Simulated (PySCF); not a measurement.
# MeHSiClSBu (C₅H₁₃ClSSi): NMR shifts at several levels of theory

Aim: compute the NMR shifts of MeHSiClSBu (C₅H₁₃ClSSi) (`CCCCS[Si@H](C)Cl`) at several levels, and see how far they spread and what each costs.

Programs: PySCF 2.14.0, with density-fitted response routines of our own. Each step states its level of theory. These are calculated values for one molecule in the gas phase, unless marked as measured. Atoms are numbered from 0 throughout.

**Measured values to compare with.**

U. Herzog, Habilitationsschrift, TU Bergakademie Freiberg, 2002/2003 reports, for a solution: ²⁹Si shift of Si5 against TMS 13.8 ppm.

How close the calculation comes is told below.

**1. The molecule as given**

21 atoms, charge 0, multiplicity 1; geometry from: GFN2-xTB.

Bonds of the start (Å): C0–C1 1.52, C1–C2 1.53, C2–C3 1.52, C3–S4 1.83, S4–Si5 2.15, Si5–C6 1.89, Si5–Cl7 2.03, C0–H8 1.09, C0–H9 1.09, C0–H10 1.09, C1–H11 1.09, C1–H12 1.09, C2–H13 1.09, C2–H14 1.09, C3–H15 1.09, C3–H16 1.09, Si5–H17 1.46, C6–H18 1.09, C6–H19 1.09, C6–H20 1.08.

**2. Optimising the geometry at PBE0-D3(BJ)/def2-SVP**

The job: settings as JSON, then the geometry in Å.

```
{"job": {"xc": "PBE0", "basis": "def2-SVP", "d3": "d3bj", "grid": 1, "kind": "geom"}, "charge": 0, "multiplicity": 1}
C     -3.433084     0.613347     0.308210
C     -2.434873    -0.537238     0.298561
C     -1.102755    -0.119151    -0.321347
C     -0.109146    -1.266385    -0.313986
S      1.458960    -0.843604    -1.154832
Si     2.353641     0.557130     0.210627
C      4.218651     0.510615    -0.089727
Cl     1.928136     0.025989     2.121050
H     -3.044416     1.450447     0.883988
H     -3.629269     0.955797    -0.705235
H     -4.374159     0.298259     0.752435
H     -2.849454    -1.375244    -0.266081
H     -2.262511    -0.878166     1.321677
H     -1.261872     0.212261    -1.349718
H     -0.689268     0.721806     0.241424
H     -0.499054    -2.121025    -0.866051
H      0.130739    -1.578731     0.701875
H      1.781495     1.883792    -0.002677
H      4.635890    -0.466836     0.138099
H      4.727218     1.244126     0.528279
H      4.446213     0.729752    -1.127637
```

Log:

```text
step   0  E = -1345.20073683  max force = 0.024191
step   1  E = -1345.20449543  max force = 0.008675
step   2  E = -1345.20497459  max force = 0.004979
step   3  E = -1345.20508685  max force = 0.001400
step   4  E = -1345.20510118  max force = 0.000254
optimisation converged
```

It took 1.8 min on 1 thread, shared host.

Step by step:

```
step  energy from step 0 (eV)  largest force component (eV/Å)
   0                   0.0000                          1.2440
   1                  -0.1023                          0.4461
   2                  -0.1153                          0.2560
   3                  -0.1184                          0.0720
   4                  -0.1188                          0.0131
```

Close pairs (by a distance rule), those that changed most:

```
   bond  before (Å)  after (Å)  change (Å)
Si5–Cl7       2.028      2.086      +0.058
 Si5–C6       1.890      1.860      -0.029
Si5–H17       1.460      1.490      +0.029
 S4–Si5       2.151      2.131      -0.020
 C6–H20       1.085      1.101      +0.016
 C6–H19       1.086      1.100      +0.015
  C0–H9       1.088      1.102      +0.014
  C0–H8       1.088      1.102      +0.014
```

The next job starts from the end point, and lists it.

```
                         at the end point                value
  point group (found at 0.08 Å tolerance)                   C1
rotational constants (GHz, main isotopes)  1.740, 0.588, 0.502
                        dipole moment (D)                 0.82
```

**3. Shielding tensors: PBE0/def2-SVP**

The job: settings as JSON, then the geometry in Å.

```
{"job": {"kind": "nmr", "xc": "PBE0", "basis": "def2-SVP", "pop": true}, "charge": 0, "multiplicity": 1}
C     -3.412249     0.492056     0.297689
C     -2.395689    -0.638212     0.295034
C     -1.049277    -0.225274    -0.286694
C     -0.036466    -1.354196    -0.261102
S      1.580741    -0.961285    -1.028450
Si     2.295940     0.593207     0.241753
C      4.124972     0.763806    -0.052226
Cl     1.929641     0.077754     2.229290
H     -3.053864     1.348214     0.891337
H     -3.605402     0.857606    -0.723546
H     -4.374249     0.170597     0.724233
H     -2.792648    -1.495598    -0.276735
H     -2.245645    -1.006314     1.325121
H     -1.174304     0.130400    -1.323565
H     -0.659231     0.632935     0.288275
H     -0.400006    -2.221196    -0.834106
H      0.152971    -1.694588     0.768437
H      1.583285     1.886008     0.042928
H      4.638941    -0.182002     0.172980
H      4.542210     1.556473     0.586968
H      4.318149     1.026297    -1.104303
```

Level: GIAO PBE0/def2-SVP NMR shielding, non-relativistic, gas phase.

Log:

```text
coarse grid: 18368 points
cycle   1  E = -1344.9802760260  dE =  4.199e-01  |g| = 4.516e-01  |ddm| = 4.417e+00
cycle   2  E = -1344.9736731165  dE =  6.603e-03  |g| = 4.844e-01  |ddm| = 1.121e+00
cycle   3  E = -1345.0386090980  dE = -6.494e-02  |g| = 3.705e-02  |ddm| = 5.853e-01
cycle   4  E = -1345.0389523834  dE = -3.433e-04  |g| = 1.557e-02  |ddm| = 8.381e-02
cycle   5  E = -1345.0390194296  dE = -6.705e-05  |g| = 4.111e-03  |ddm| = 2.684e-02
cycle   6  E = -1345.0390237619  dE = -4.332e-06  |g| = 1.077e-03  |ddm| = 5.574e-03
final grid: 161296 points
cycle   7  E = -1345.1851328328  dE = -3.577e-05  |g| = 9.570e-03  |ddm| = 3.474e-02
cycle   8  E = -1345.1851213187  dE =  1.151e-05  |g| = 1.154e-02  |ddm| = 2.321e-02
cycle   9  E = -1345.1851576515  dE = -3.633e-05  |g| = 5.697e-04  |ddm| = 1.375e-02
cycle  10  E = -1345.1851577362  dE = -8.470e-08  |g| = 2.075e-04  |ddm| = 1.153e-03
cycle  11  E = -1345.1851577471  dE = -1.091e-08  |g| = 4.535e-05  |ddm| = 2.441e-04
cycle  12  E = -1345.1851577476  dE = -4.961e-10  |g| = 1.514e-05  |ddm| = 6.343e-05
converged SCF energy = -1345.1851577476

GIAO shielding tensors (ppm)
atom      isotropic    diamagn.    paramagn.     s11        s22        s33       span
  0 C      178.402     242.339     -63.936    168.172    172.825    194.211     26.040
  1 C      169.073     245.592     -76.519    157.720    165.557    183.942     26.222
  2 C      158.873     250.189     -91.317    136.982    153.567    186.068     49.086
  3 C      162.003     249.653     -87.650    139.666    160.189    186.153     46.486
  4 S      656.255    1059.004    -402.749    591.193    609.726    767.846    176.654
  5 Si     381.697     882.094    -500.397    324.361    404.085    416.645     92.284
  6 C      191.486     248.482     -56.996    183.883    190.506    200.070     16.187
  7 Cl     970.293    1150.170    -179.877    890.269    987.172   1033.439    143.170
  8 H       30.545      30.186       0.359     26.103     29.630     35.902      9.799
  9 H       30.554      28.723       1.830     26.383     28.788     36.490     10.106
 10 H       30.334      25.277       5.058     25.753     27.374     37.877     12.124
 11 H       30.305      30.079       0.226     25.060     30.370     35.486     10.426
 12 H       30.274      31.964      -1.690     25.254     30.978     34.591      9.337
 13 H       30.092      34.701      -4.609     25.138     31.422     33.716      8.578
 14 H       29.859      37.475      -7.616     23.976     30.999     34.603     10.627
 15 H       29.243      32.482      -3.239     22.597     29.207     35.925     13.329
 16 H       28.739      34.483      -5.744     23.577     29.872     32.768      9.191
 17 H       25.385      32.715      -7.330     22.290     23.515     30.350      8.060
 18 H       30.741      27.352       3.389     26.634     29.009     36.580      9.946
 19 H       30.768      26.387       4.380     26.146     28.047     38.110     11.964
 20 H       30.998      28.179       2.820     26.036     28.806     38.153     12.117
```

It took 33 s on 1 thread, shared host.

Shifts follow as δ = σ(reference) − σ, with reference shieldings (ppm) from runs at the same level and on the same kind of geometry: ¹H TMS 31.34, ¹³C TMS 193.7, ²⁹Si TMS 407.2, ³³S CS2 568, ³⁵Cl HCl 968. The references are single molecules in the gas phase. Atoms listed in one row are averaged.

```csv
atoms,environment,σ (ppm),δ (ppm),measured
C2,sp3 CH2,158.9,34.8,–
C3,sp3 CH2 bonded to S,162.0,31.7,–
C1,sp3 CH2,169.1,24.6,–
C0,methyl carbon,178.4,15.3,–
C6,methyl carbon bonded to Si,191.5,2.2,–
H17,"hydrogen on a silicon bonded to C, Cl, S",25.39,5.96,–
H16,hydrogen on an sp3 CH2 bonded to S,28.74,2.60,–
H15,hydrogen on an sp3 CH2 bonded to S,29.24,2.10,–
H14,hydrogen on an sp3 CH2,29.86,1.48,–
H13,hydrogen on an sp3 CH2,30.09,1.25,–
H12,hydrogen on an sp3 CH2,30.27,1.07,–
H11,hydrogen on an sp3 CH2,30.31,1.04,–
"H8, H9, H10",hydrogen on a methyl carbon,30.48,0.86,–
"H18, H19, H20",hydrogen on a methyl carbon bonded to Si,30.84,0.51,–
S4,"sulfur bonded to C, Si",656,-89,–
Si5,"silicon bonded to C, Cl, S, H",381.7,25.5,13.8
Cl7,chlorine bonded to Si,970,-2,–
```

Measured data from: solution; U. Herzog, Habilitationsschrift, TU Bergakademie Freiberg, 2002/2003, against TMS.

Charges from the same density, by scheme (e):

```csv
atoms,Mulliken,IAO,Hirshfeld,ESP fit
C0,-0.07,-0.40,-0.11,-0.32
C1,-0.11,-0.23,-0.06,0.16
C2,-0.06,-0.24,-0.07,0.07
C3,-0.16,-0.31,-0.06,-0.35
S4,-0.24,-0.18,-0.08,-0.23
Si5,0.56,0.85,0.32,0.44
C6,-0.33,-0.71,-0.21,-0.60
Cl7,-0.28,-0.33,-0.13,-0.17
```

Mayer bond orders: C0–C1 1.09, C1–C2 1.06, C2–C3 1.02, C3–S4 1.01, S4–Si5 1.09, Si5–C6 1.03, Si5–Cl7 1.01.

**4. Nuclear shieldings: PBE0/cc-pVDZ**

The job, as its differences from that of step 3:

```diff
@@ -1,2 +1,2 @@
-{"job": {"kind": "nmr", "xc": "PBE0", "basis": "def2-SVP", "pop": true}, "charge": 0, "multiplicity": 1}
+{"job": {"kind": "nmr", "xc": "PBE0", "basis": "cc-pVDZ", "pop": true}, "charge": 0, "multiplicity": 1}
 C     -3.412249     0.492056     0.297689
```

With the program's defaults for keys left out, this is: GIAO PBE0/cc-pVDZ NMR shielding, non-relativistic, gas phase.

Log:

```text
coarse grid: 18368 points
cycle   1  E = -1345.6081188099  dE =  5.435e-01  |g| = 4.654e-01  |ddm| = 7.807e+00
cycle   2  E = -1345.6008263042  dE =  7.293e-03  |g| = 4.993e-01  |ddm| = 2.118e+00
cycle   3  E = -1345.6703362125  dE = -6.951e-02  |g| = 3.977e-02  |ddm| = 1.043e+00
cycle   4  E = -1345.6707454481  dE = -4.092e-04  |g| = 1.643e-02  |ddm| = 1.188e-01
cycle   5  E = -1345.6708227063  dE = -7.726e-05  |g| = 4.285e-03  |ddm| = 3.985e-02
cycle   6  E = -1345.6708274434  dE = -4.737e-06  |g| = 1.150e-03  |ddm| = 9.664e-03
final grid: 161296 points
cycle   7  E = -1345.6961598399  dE = -2.803e-05  |g| = 1.019e-02  |ddm| = 6.783e-02
cycle   8  E = -1345.6961459880  dE =  1.385e-05  |g| = 1.241e-02  |ddm| = 4.084e-02
cycle   9  E = -1345.6961881132  dE = -4.213e-05  |g| = 6.176e-04  |ddm| = 2.267e-02
cycle  10  E = -1345.6961882177  dE = -1.045e-07  |g| = 2.089e-04  |ddm| = 1.333e-03
cycle  11  E = -1345.6961882288  dE = -1.108e-08  |g| = 4.681e-05  |ddm| = 3.937e-04
cycle  12  E = -1345.6961882293  dE = -5.382e-10  |g| = 1.702e-05  |ddm| = 1.083e-04
converged SCF energy = -1345.6961882293

GIAO shielding tensors (ppm)
atom      isotropic    diamagn.    paramagn.     s11        s22        s33       span
  0 C      180.237     243.331     -63.093    169.510    174.293    196.909     27.399
  1 C      169.505     245.479     -75.974    157.131    166.591    184.794     27.663
  2 C      159.047     249.536     -90.489    136.237    153.918    186.986     50.748
  3 C      162.707     249.296     -86.589    140.248    161.162    186.710     46.462
  4 S      643.689    1060.729    -417.040    577.241    595.548    758.278    181.037
  5 Si     392.577     884.518    -491.941    338.565    414.566    424.600     86.035
  6 C      194.080     245.444     -51.364    186.479    193.316    202.444     15.965
  7 Cl     963.360    1151.445    -188.085    883.243    982.717   1024.120    140.877
  8 H       30.445      30.447      -0.002     26.121     29.530     35.685      9.564
  9 H       30.454      28.916       1.538     26.430     28.672     36.262      9.832
 10 H       30.204      25.338       4.865     25.750     27.315     37.546     11.796
 11 H       30.155      30.072       0.084     25.044     30.252     35.171     10.127
 12 H       30.110      31.901      -1.791     25.254     30.849     34.228      8.974
 13 H       29.966      34.538      -4.572     25.246     31.301     33.352      8.106
 14 H       29.727      37.206      -7.478     23.979     30.695     34.508     10.530
 15 H       29.067      32.144      -3.076     22.553     29.080     35.570     13.018
 16 H       28.546      34.184      -5.637     23.509     29.699     32.431      8.922
 17 H       25.344      32.621      -7.277     22.138     23.438     30.455      8.317
 18 H       30.669      27.098       3.571     26.672     28.910     36.425      9.753
 19 H       30.669      26.216       4.453     26.161     27.990     37.856     11.695
 20 H       30.906      27.859       3.047     26.061     28.702     37.955     11.894
```

Wall time 38 s (1 thread, shared host).

Key values: δ C2 37.7, C3 34.0, C1 27.2, C0 16.5, H17 5.95, H16 2.74 ppm.

**5. NMR shieldings: PBE0/aug-cc-pVDZ**

The job, as its differences from that of step 4:

```diff
@@ -1,2 +1,2 @@
-{"job": {"kind": "nmr", "xc": "PBE0", "basis": "cc-pVDZ", "pop": true}, "charge": 0, "multiplicity": 1}
+{"job": {"kind": "nmr", "xc": "PBE0", "basis": "aug-cc-pVDZ", "pop": true}, "charge": 0, "multiplicity": 1}
 C     -3.412249     0.492056     0.297689
```

Method: GIAO PBE0/aug-cc-pVDZ NMR shielding, non-relativistic, gas phase.

Log:

```text
coarse grid: 18368 points
cycle   1  E = -1345.6266776536  dE =  5.273e-01  |g| = 4.700e-01  |ddm| = 1.051e+01
cycle   2  E = -1345.6173560113  dE =  9.322e-03  |g| = 5.102e-01  |ddm| = 2.396e+00
cycle   3  E = -1345.6891493747  dE = -7.179e-02  |g| = 4.212e-02  |ddm| = 1.213e+00
cycle   4  E = -1345.6895981323  dE = -4.488e-04  |g| = 1.894e-02  |ddm| = 1.544e-01
cycle   5  E = -1345.6897031976  dE = -1.051e-04  |g| = 4.537e-03  |ddm| = 5.726e-02
cycle   6  E = -1345.6897084690  dE = -5.271e-06  |g| = 1.347e-03  |ddm| = 1.336e-02
final grid: 161296 points
cycle   7  E = -1345.7151739431  dE = -4.112e-05  |g| = 1.026e-02  |ddm| = 2.727e-01
cycle   8  E = -1345.7151591459  dE =  1.480e-05  |g| = 1.259e-02  |ddm| = 5.823e-02
cycle   9  E = -1345.7152023542  dE = -4.321e-05  |g| = 6.594e-04  |ddm| = 2.821e-02
cycle  10  E = -1345.7152024748  dE = -1.205e-07  |g| = 2.475e-04  |ddm| = 1.971e-03
cycle  11  E = -1345.7152024907  dE = -1.590e-08  |g| = 6.438e-05  |ddm| = 6.820e-04
cycle  12  E = -1345.7152024917  dE = -1.001e-09  |g| = 2.175e-05  |ddm| = 2.448e-04
cycle  13  E = -1345.7152024918  dE = -1.269e-10  |g| = 4.287e-06  |ddm| = 6.443e-05
converged SCF energy = -1345.7152024918

GIAO shielding tensors (ppm)
atom      isotropic    diamagn.    paramagn.     s11        s22        s33       span
  0 C      179.829     204.239     -24.410    169.755    173.151    196.580     26.825
  1 C      168.691     195.550     -26.859    157.361    165.469    183.241     25.880
  2 C      157.378     199.351     -41.973    134.694    152.228    185.212     50.518
  3 C      161.124     227.306     -66.183    139.466    158.894    185.012     45.546
  4 S      633.096    1048.275    -415.179    569.672    594.241    735.374    165.702
  5 Si     398.683     872.616    -473.933    344.473    421.612    429.964     85.491
  6 C      193.055     178.152      14.903    185.489    191.277    202.400     16.911
  7 Cl     954.252    1146.883    -192.632    867.538    968.292   1026.926    159.388
  8 H       30.471      26.551       3.920     26.208     29.497     35.707      9.499
  9 H       30.471      26.208       4.264     26.476     28.679     36.259      9.783
 10 H       30.163      28.076       2.087     25.658     27.293     37.538     11.880
 11 H       30.122      26.626       3.496     25.040     30.297     35.027      9.987
 12 H       30.065      25.047       5.018     25.223     30.887     34.086      8.863
 13 H       29.902      27.313       2.589     25.216     31.245     33.246      8.031
 14 H       29.656      23.450       6.205     23.957     30.701     34.308     10.351
 15 H       29.031      31.748      -2.717     22.708     29.131     35.254     12.545
 16 H       28.444      31.904      -3.460     23.531     29.650     32.151      8.620
 17 H       25.164      20.842       4.321     22.108     23.251     30.132      8.024
 18 H       30.722      24.442       6.281     26.841     29.042     36.284      9.442
 19 H       30.657      28.783       1.874     26.160     28.079     37.733     11.574
 20 H       30.910      24.094       6.816     26.081     28.749     37.901     11.820
```

Wall time 91 s (1 thread, shared host).

Key values: δ C2 37.7, C3 34.0, C1 26.4, C0 15.3, H17 6.23, H16 2.95 ppm.

**6. Nuclear shieldings: PBE0/pcSseg-0**

The job, as its differences from that of step 5:

```diff
@@ -1,2 +1,2 @@
-{"job": {"kind": "nmr", "xc": "PBE0", "basis": "aug-cc-pVDZ", "pop": true}, "charge": 0, "multiplicity": 1}
+{"job": {"kind": "nmr", "xc": "PBE0", "basis": "pcSseg-0", "pop": true}, "charge": 0, "multiplicity": 1}
 C     -3.412249     0.492056     0.297689
```

Level: GIAO PBE0/pcSseg-0 NMR shielding, non-relativistic, gas phase.

Log:

```text
coarse grid: 18368 points
cycle   1  E = -1343.7365091277  dE =  3.891e-01  |g| = 4.348e-01  |ddm| = 4.387e+00
cycle   2  E = -1343.7352236783  dE =  1.285e-03  |g| = 4.617e-01  |ddm| = 1.521e+00
cycle   3  E = -1343.7965343638  dE = -6.131e-02  |g| = 1.399e-02  |ddm| = 7.353e-01
cycle   4  E = -1343.7965681029  dE = -3.374e-05  |g| = 9.973e-03  |ddm| = 3.504e-02
cycle   5  E = -1343.7965931252  dE = -2.502e-05  |g| = 2.236e-03  |ddm| = 1.690e-02
cycle   6  E = -1343.7965945804  dE = -1.455e-06  |g| = 5.398e-04  |ddm| = 5.423e-03
final grid: 161296 points
cycle   7  E = -1343.8907727008  dE = -2.991e-05  |g| = 7.413e-03  |ddm| = 3.240e-02
cycle   8  E = -1343.8907663583  dE =  6.343e-06  |g| = 8.841e-03  |ddm| = 2.106e-02
cycle   9  E = -1343.8907871102  dE = -2.075e-05  |g| = 3.746e-04  |ddm| = 1.280e-02
cycle  10  E = -1343.8907871484  dE = -3.821e-08  |g| = 1.698e-04  |ddm| = 1.039e-03
cycle  11  E = -1343.8907871557  dE = -7.348e-09  |g| = 2.436e-05  |ddm| = 2.140e-04
cycle  12  E = -1343.8907871559  dE = -1.564e-10  |g| = 9.462e-06  |ddm| = 5.660e-05
converged SCF energy = -1343.8907871559

GIAO shielding tensors (ppm)
atom      isotropic    diamagn.    paramagn.     s11        s22        s33       span
  0 C      175.976     242.752     -66.776    164.107    169.424    194.396     30.289
  1 C      168.943     244.259     -75.317    155.023    165.567    186.237     31.214
  2 C      157.752     247.317     -89.565    132.740    152.503    188.012     55.272
  3 C      160.131     251.126     -90.995    132.435    160.225    187.731     55.296
  4 S      659.016    1056.563    -397.547    596.110    603.403    777.535    181.426
  5 Si     305.353     878.850    -573.497    219.367    333.728    362.965    143.598
  6 C      191.542     262.090     -70.548    182.076    191.842    200.708     18.631
  7 Cl    1014.791    1148.030    -133.239    944.251   1049.055   1051.068    106.817
  8 H       31.780      26.758       5.022     27.052     30.959     37.329     10.276
  9 H       31.772      27.647       4.125     27.371     29.946     38.000     10.629
 10 H       31.587      28.121       3.466     26.702     28.411     39.647     12.945
 11 H       31.677      31.980      -0.303     25.947     31.872     37.213     11.266
 12 H       31.660      30.326       1.334     26.179     32.610     36.192     10.013
 13 H       31.624      32.086      -0.462     26.308     33.109     35.456      9.148
 14 H       31.584      30.307       1.277     25.170     32.387     37.195     12.025
 15 H       30.483      33.260      -2.777     23.349     30.641     37.459     14.111
 16 H       30.294      31.570      -1.277     24.703     31.387     34.791     10.088
 17 H       26.500      29.079      -2.580     23.129     24.055     32.315      9.185
 18 H       32.084      30.152       1.931     27.452     30.295     38.503     11.051
 19 H       32.250      29.734       2.516     27.107     29.516     40.126     13.019
 20 H       32.434      30.183       2.251     26.864     30.102     40.334     13.470
```

Run time: 16 s. Hardware: 1 thread, shared host.

In short: δ C2 35.8, C3 33.4, C1 24.6, C0 17.5, H17 6.33, H16 2.54 ppm.

**7. Side by side: NMR shifts**

Shifts (ppm) of some atoms, chosen among heavy atoms and hydrogens apart, with basis size and wall time:

```
             run    C2    C1   H16   H14    S4   Si5  Cl7  functions  time
   PBE0/def2-SVP  34.8  24.6  2.60  1.48   -89  25.5   -2        189  33 s
    PBE0/cc-pVDZ  37.7  27.2  2.74  1.56   -95  26.0   -3        189  38 s
PBE0/aug-cc-pVDZ  37.7  26.4  2.95  1.74   -75  18.0   13        313  91 s
   PBE0/pcSseg-0  35.8  24.6  2.54  1.25  -144  43.2  -62        110  16 s
        measured     –     –     –     –     –  13.8    –          –     –
```

Measured: solution; U. Herzog, Habilitationsschrift, TU Bergakademie Freiberg, 2002/2003.

**8. Results**

| quantity | value |
| --- | --- |
| point group | C1 |
| rotational constants (main isotopes) | 1.74, 0.59, 0.50 GHz |
| ¹³C shifts against TMS (PBE0/def2-SVP) | 34.8, 31.7, 24.6, 15.3, 2.2 ppm |
| ¹H shifts against TMS (PBE0/def2-SVP, means over atoms taken as alike) | 5.96, 2.60, 2.10, 1.48, 1.25, 1.07, 1.04, 0.86, 0.51 ppm |
| ³³S shifts against CS2 (PBE0/def2-SVP) | -89 ppm |
| ²⁹Si shifts against TMS (PBE0/def2-SVP) | 25.5 ppm |
| ³⁵Cl shifts against HCl (PBE0/def2-SVP) | -2 ppm |
| measured, and computed on the same scale | Si5 δ 13.8, 25.5 ppm |
| range of the shift of Cl7 | -62 to 13 ppm |

What this shows: Single values in the summary come from the first run of each kind that ended normally (PBE0/def2-SVP), which need not be the best level. Relaxing lowered the energy by 0.119 eV in 4 steps; the close pair that moved most is Si5–Cl7, from 2.028 to 2.086 Å. No frequency check was run at this level, so the end point may be a saddle. At PBE0/def2-SVP: The widest tensor belongs to S4: span 177 ppm, with a paramagnetic part of -403 ppm. The one measured ²⁹Si shift is missed by +11.7 ppm (computed less measured, unscaled). Vibration, temperature and solvent are missing from the calculation, and it holds one conformer, so part of the miss against the measured shifts is not the functional's. In ppm, Cl7 moves most: its shift spreads over 76 ppm, from -62 (PBE0/pcSseg-0) to 13 (PBE0/aug-cc-pVDZ). For the one measured ²⁹Si shift, PBE0/aug-cc-pVDZ misses least (4.2 ppm, 91 s) and PBE0/pcSseg-0 most (29.4 ppm, 16 s). One molecule ranks no method: errors cancel, and vibration and temperature are missing from all runs.
